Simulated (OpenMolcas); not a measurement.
# HI (hydrogen iodide) at PBE0/def2-SVP (core potential)

Aim: an optimisation with harmonic vibrations of HI (hydrogen iodide). 

Program for the calculation: OpenMolcas 26.06.

**Measured values to compare with.**

From Huber and Herzberg, Constants of Diatomic Molecules, for the gas: harmonic wavenumber 2309.01 cm⁻¹.

How close the calculation comes is told below.

### 1 The system as given

The species is HI (2 atoms), meant as a singlet with charge 0. As SMILES, `I`. Geometry: relaxed at PBE0-D4/def2-TZVP. The run starts from this shape.

Bond lengths: I1–H2 1.610 Å.

### 2 An optimisation with harmonic vibrations at PBE0/def2-SVP (core potential)

mol.inp reads:

```
>>> EXPORT MOLCAS_PRINT=2

&gateway
  baslib = $CurrDir
  basisset
  I.def2-SVP....
  I1 -0.683900 0.245800 -0.346200 angstrom
  End of Basis
  basisset
  H.def2-SVP....
  H2 0.683900 -0.245800 0.346200 angstrom
  End of Basis
>>> EXPORT MOLCAS_MAXITER=50
>>> Do While

&seward

&scf
  ksdft = PBE0
  prorbitals = 0

&slapaf
>>> EndDo
>>> COPY $Project.Opt.xyz $CurrDir/final.xyz
>>> COPY $Project.slapaf.h5 $CurrDir/final.slapaf.h5

&mckinley
```

The basis set def2-SVP is read from a file made from the Basis Set Exchange's data (not shown).

The run is started by

```console
$ export MOLCAS_MEM=1860
$ pymolcas mol.inp > mol.log
```

What it wrote:

```text
--- Start Module: gateway ---
[...]
--- Stop Module: gateway /rc=_RC_ALL_IS_WELL_ ---
[...]
      Basis functions           31
[...]
       Convergence after   9 Iterations
[...]
::    Total KS-DFT energy                            -298.3067227402
[...]
 *              Molecular gradients               *
 **************************************************
  Irreducible representation: a
 ------------------------------------------------------------------------------------------
                              X                       Y                       Z
 ------------------------------------------------------------------------------------------
  I1                2.52984493045982E-03   -9.09249720645766E-04    1.28064382866588E-03
  H2               -2.52984493046071E-03    9.09249720645766E-04   -1.28064382866611E-03
 ------------------------------------------------------------------------------------------
[...]
 Geometry is converged in   3 iterations to a Minimum Structure
*****************************************************************************************************************
*****************************************************************************************************************
++ Geometry section
********************************************************************************
  Geometrical information of the final structure
********************************************************************************
  NOTE: on convergence the final predicted structure will be printed here.
  This is not identical to the structure printed in the head of the output.
 *********************************************************
[...]
       Convergence after   2 Iterations
[...]
::    Total KS-DFT energy                            -298.3067427691
[...]
      Total spin, S                                     0.0000000000
[...]
      Total electronic charge=   26.000000
      Total            charge=   -0.000000
[...]
      Dipole Moment (debye):
      Origin of the operator (angstrom)=   -0.6761    0.2430   -0.3423
                   X=  5.6238E-01               Y= -2.0213E-01               Z=  2.8469E-01           Total=  6.6195E-01
      Quadrupole Moment (debye*angstrom):
[...]
--- Start Module: alaska ---
[...]
--- Stop Module: alaska /rc=_RC_ALL_IS_WELL_ ---
--- Start Module: slapaf ---
[...]
     Frequency:      2397.21
[...]
        Frequency:         2397.21 cm-1
      ---------------------------------
[...]
--- Stop Module: slapaf /rc=_RC_ALL_IS_WELL_ ---
[...]
```

It took 10 s on 1 thread of Arm Neoverse V2, shared host; peak memory 0.37 GiB.

### 3 Outcome

Level: PBE0/def2-SVP (core potential).

```
           quantity          value
       total energy  -298.30674 Eh
      dipole moment         0.66 D
        HOMO energy       -7.83 eV
        LUMO energy       -0.68 eV
      HOMO–LUMO gap        7.15 eV
harmonic wavenumber      2397 cm⁻¹
  zero-point energy    14.3 kJ/mol
```

At the final geometry: Bond lengths: I1–H2 1.617 Å. The one mode is real, so the shape is a minimum at this level. The measured harmonic wavenumber is 2309 cm⁻¹ (Huber and Herzberg, Constants of Diatomic Molecules); the computed value is 88 cm⁻¹ (4 %) too high.
